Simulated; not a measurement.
# CdPbS2 (P4/mmm): a series of runs, part 2 of 2

## Step 3: Phonons, PBEsol

input.yaml reads:

```yaml
crystal:
  lattice:
    - [4.091581, 0.0, 0.0]
    - [0.0, 4.091581, 0.0]
    - [0.0, 0.0, 5.794427]
  atoms:
    - { symbol: Pb, position: [0.5, 0.5, 0.5] }
    - { symbol: Cd, position: [0.0, 0.0, 0.0] }
    - { symbol: S, position: [0.5, 0.5, 0.0] }
    - { symbol: S, position: [0.0, 0.0, 0.5] }
hamiltonian:
  xc: pbesol
  pseudopotentials: { kind: paw }
kpoints:
  mp_grid: { grid: [6, 6, 4] }
scf:
  occupations: { method: fermi_dirac, width: 0.05 }
phonons:
  method: dfpt
```

Potentials or basis: built-in PAW.

Launch:

```bash
dft run input.yaml --threads 2 --pin off --max-ram 5632MiB --backend cpu --events-out ev --progress --plain --runs-dir out
```

The program printed:

```text
Warning: RAYON_NUM_THREADS=2 ignored (pool sized by the plan → 2); use --threads N
zone centre: on kpoints.mp_grid the ground state, and the responses unless they are solved on pairs of k-points, stand on 48 of the mesh's 144 k-points, reduced under 8 symmetry operations, with k and −k counted as one. Each operation leaves every solved displacement unchanged or reverses it
Engine: dft, x86_64-unknown-linux-gnu
Pseudopotentials: kind: paw
Pseudopotential: Pb, paw, valence charge 14, recommended cutoff 420 eV (normal), Pb.paw
Pseudopotential: Cd, paw, valence charge 20, recommended cutoff 420 eV (normal), Cd.paw
Pseudopotential: S, paw, valence charge 6, recommended cutoff 420 eV (normal), S.paw
Functional definition: PBEsol
  exchange = pbesol_x
  correlation = pbesol_c
Crystal: 4 atoms, lattice volume = 97.005 Å³
Basis set: ecut = 420 eV, 1891 PW (Γ), exchange–correlation on 60×60×80 points (8 copies of the dense FFT grid, shifted against one another)
Bands: 28, of which v1, the nominal top of the filled ones, is band 23 counted from 1 (22 counted from 0)
Symmetry: 16 space group operations
k-points: 48 of 144 (irreducible under 8 space group operations)
Non-local potential: Pb, projectors of the file, l = 0: 2, l = 1: 2, l = 2: 2, l = 3: 2
Non-local potential: Cd, projectors of the file, l = 0: 3, l = 1: 2, l = 2: 2, l = 3: 1
Non-local potential: S, projectors of the file, l = 0: 2, l = 1: 2, l = 2: 2
PAW form: soft (Blöchl's): semilocal exchange-correlation on the pseudo side does not see the compensation charge
PAW frozen core: Pb, regenerated for the run's functional, and the local potential with it (the file was generated under x = pbe(κ = 0.804, μ = 0.2195149727645171), c = pbe(β = 0.06672455060314922))
PAW frozen core: Cd, regenerated for the run's functional, and the local potential with it (the file was generated under x = pbe(κ = 0.804, μ = 0.2195149727645171), c = pbe(β = 0.06672455060314922))
PAW frozen core: S, regenerated for the run's functional, and the local potential with it (the file was generated under x = pbe(κ = 0.804, μ = 0.2195149727645171), c = pbe(β = 0.06672455060314922))
PAW one-centre angular grid: Pb, 590 points (default); XC on 64 Gauss nodes
[... 15 lines left out ...]
SCF iter  10: F=-21710.611298 eV  HF=-21710.611298 eV  |F-HF|=3.64e-12  |Δ(HF+E_count)|=  2.55e-11  Δρ=6.83e-8  dr2=3.72e-12  ethr=1.00e-12  ⟨swp⟩=8.0  Hψ=6226  notcnv=0
SCF 1 converged in 10 iterations: F = -21710.611298 eV  dr2 = 3.72e-12
DFPT response loops at Γ: preconditioner auto → Kerker (q_TF=auto, 2.409 Å⁻¹) (partly filled bands, converged f_vac=0.003); β = 1.00, the filter's whole step (`scf.mixing.beta` (0.50) is not read by the response loops under this deck's `scf.mixing.preconditioner`; to damp them name `kerker` or `kerker_dos`, under which they read `scf.mixing.beta`, and type it under 1.00, their step now; both keys bind the ground state too); Broyden in place of MSR1
SCF converged after 10 iterations
Free energy (F): -21710.611298 eV
Harris-Foulkes:  -21710.611298 eV  (|F-HF|=3.64e-12)
Internal energy: -21710.605156 eV  (E = F + TS)
E sigma→0 (E₀):  -21710.608227 eV
Entropy (-TS):   -0.006142 eV (-1.535 meV/atom)
Fermi energy:    8.547454 eV
--- Per-component energies (eV) ---
  E_band       = -535.614050
  E_kinetic    = 1002.015170
  E_local      = -5081.800114  (includes V_loc(G=0)·N_el)
  E_nonlocal   = 447.207334
  E_hartree    = 2253.317903
  E_xc         = -585.068502
  E_vxc        = -526.133462  (∫ρ·V_xc dr)
  E_paw        = -15437.014896  (= ΣΔE_a)
  E_vpaw       = -883.538828  (= ΣTr[D̂ρ^β])
  E_aug_tail   = 0.000059  (compensation charges beyond the density's cutoff)
  E_ewald      = -4309.790085
  E_core_change = 0.527975  (= ΣΔE_core)
  E_smearing   = -0.006142  (= −TS)
  E_closure    = -0.000000  (closes the sum)
  Σ components = -21710.611298   (vs F -21710.611298, Δ=0.00e0)
--- Band table (eV; the first three rows and the last of 48) ---
  k-point 0: bands = ["-93.7237", "-54.8271", "-54.8218", "-54.8218", "-8.0341", "-7.9464", "-7.9014", "-7.8843", "-7.8843", "-4.8590", "-3.4065", "0.1912", "0.2751", "0.3149", "0.3149", "0.5178", "2.4098", "3.6287", "5.4049", "5.4049", "6.7852", "6.8355", "6.8355", "7.6003", "12.9208", "14.7086", "14.7086", "14.7168"]
  k-point 1: bands = ["-93.7237", "-54.8271", "-54.8218", "-54.8218", "-8.0195", "-7.9463", "-7.9014", "-7.8847", "-7.8847", "-4.6986", "-3.6183", "0.1913", "0.2750", "0.3077", "0.3077", "0.3153", "1.9361", "4.5525", "5.5598", "5.5598", "6.4943", "6.6798", "6.6798", "8.9286", "12.8421", "13.1147", "14.2952", "14.2952"]
  k-point 2: bands = ["-93.7237", "-54.8271", "-54.8218", "-54.8218", "-8.0049", "-7.9463", "-7.9014", "-7.8851", "-7.8851", "-4.4106", "-3.9639", "0.1655", "0.1914", "0.2750", "0.3006", "0.3006", "1.6719", "4.8798", "5.7825", "5.7825", "6.4548", "6.4548", "7.4470", "9.6011", "11.5750", "13.3221", "13.4676", "14.0751"]
  k-point 47: bands = ["-93.7237", "-54.8271", "-54.8221", "-54.8221", "-8.0828", "-7.9157", "-7.9033", "-7.9033", "-7.8462", "-3.6074", "-3.1420", "0.1567", "0.2323", "0.2323", "0.4102", "0.6895", "0.7664", "4.0602", "4.0602", "4.9412", "4.9412", "5.0456", "7.9403", "10.2631", "11.1676", "13.6155", "13.8261", "13.8261"]
--- Phonons (Γ-DFPT): 8 representative perturbations + reference, on 48 of 144 k-points (Σ response iterations 24) ---
  k mesh reduced under 8 symmetry operations, with k and −k counted as one. Each operation leaves every solved displacement unchanged or reverses it
  ASR residual: 5.011e-5 → 0.000e0 eV/Å²; symmetrization residual: 1.684e-5 eV/Å²
  ASR residual per site (eV/Å²): 5.01e-5 7.47e-6 2.94e-5 1.99e-5
  Γ frequencies (cm⁻¹): -55.72 -55.72 -36.37 0.00 0.00 0.00 57.38 57.38 82.34 132.99 132.99 154.25
  non-analytic LO–TO correction: not included (Born effective charges unavailable; polar crystals: no LO–TO splitting at Γ)
```

second_order_force_constants.tsv:

```text
# format = dft-second-order-force-constants/2
# a1_ang = 4.091581e0 0e0 0e0
[... 43 lines left out ...]
0	2	0	0	0	2	-1.747135236066537e-1	0e0	0e0	0e0	-1.747135236066537e-1	0e0	0e0	0e0	-9.19674988382738e-1
0	3	0	0	0	3	-1.406393277663966e0	0e0	0e0	0e0	-1.406393277663966e0	0e0	0e0	0e0	-5.053025241728335e-1
1	0	0	0	0	0	-3.032195567656082e-1	0e0	0e0	0e0	-3.032195567656082e-1	0e0	0e0	0e0	-7.393259580036329e-1
1	1	0	0	0	1	-2.976949612863322e-1	-0e0	-0e0	-0e0	-2.976949612863322e-1	-0e0	-0e0	-0e0	1.2006489966680078e-1
[... 8 lines left out ...]
3	2	0	0	0	2	-4.6018650877467326e-1	0e0	0e0	0e0	-4.6018650877467326e-1	0e0	0e0	0e0	-1.1367994787692481e0
3	3	0	0	0	3	1.8179329264835795e0	-0e0	-0e0	-0e0	1.8179329264835795e0	-0e0	-0e0	-0e0	1.0410793539239904e0
```

It took 30 s on 2 threads of Intel Xeon 6975P-C (Granite Rapids), shared host; peak memory 0.79 GiB.

Results:

| Quantity | Value |
| --- | --- |
| Free energy | -21710.6113 eV |
| Band gap on the k mesh | none (metal or under the smearing width) |
| Highest phonon frequency at Γ | 154 cm⁻¹ |
| Most unstable mode | 56i cm⁻¹ |

Levels at points of the mesh, in eV from the Fermi level:
| k point | band 21 | band 22 | band 23 | band 24 | band 25 | band 26 |
| --- | --- | --- | --- | --- | --- | --- |
| (0.00, 0.00, 0.00) | -1.76 | -1.71 | -1.71 | -0.95 | 4.37 | 6.16 |
| (0.00, 0.00, -0.50) | -2.09 | -2.09 | -1.10 | 1.05 | 3.03 | 4.77 |
| (0.00, -0.50, 0.00) | -1.68 | -1.23 | -0.20 | 1.41 | 2.79 | 3.14 |
| (0.00, -0.50, -0.50) | -1.12 | -1.08 | 0.66 | 0.88 | 1.27 | 2.25 |
| (-0.50, 0.00, 0.00) | -1.68 | -1.23 | -0.20 | 1.41 | 2.79 | 3.14 |
| (-0.50, 0.00, -0.50) | -1.12 | -1.08 | 0.66 | 0.88 | 1.27 | 2.25 |
| (-0.50, -0.50, 0.00) | -2.94 | -2.94 | -2.74 | -0.95 | 4.44 | 4.44 |
| (-0.50, -0.50, -0.50) | -3.61 | -3.50 | -0.61 | 1.72 | 2.62 | 5.07 |

Phonon frequencies in cm⁻¹ (negative: imaginary):
```
              q point                             frequencies
(0.000, 0.000, 0.000)  -56 -56 -36 0 0 0 57 57 82 133 133 154
```

Caveat: some modes are imaginary; the PAW data sets come from PBE, with cores solved anew for the run's functional, which leaves a small shift of forces and pressure.
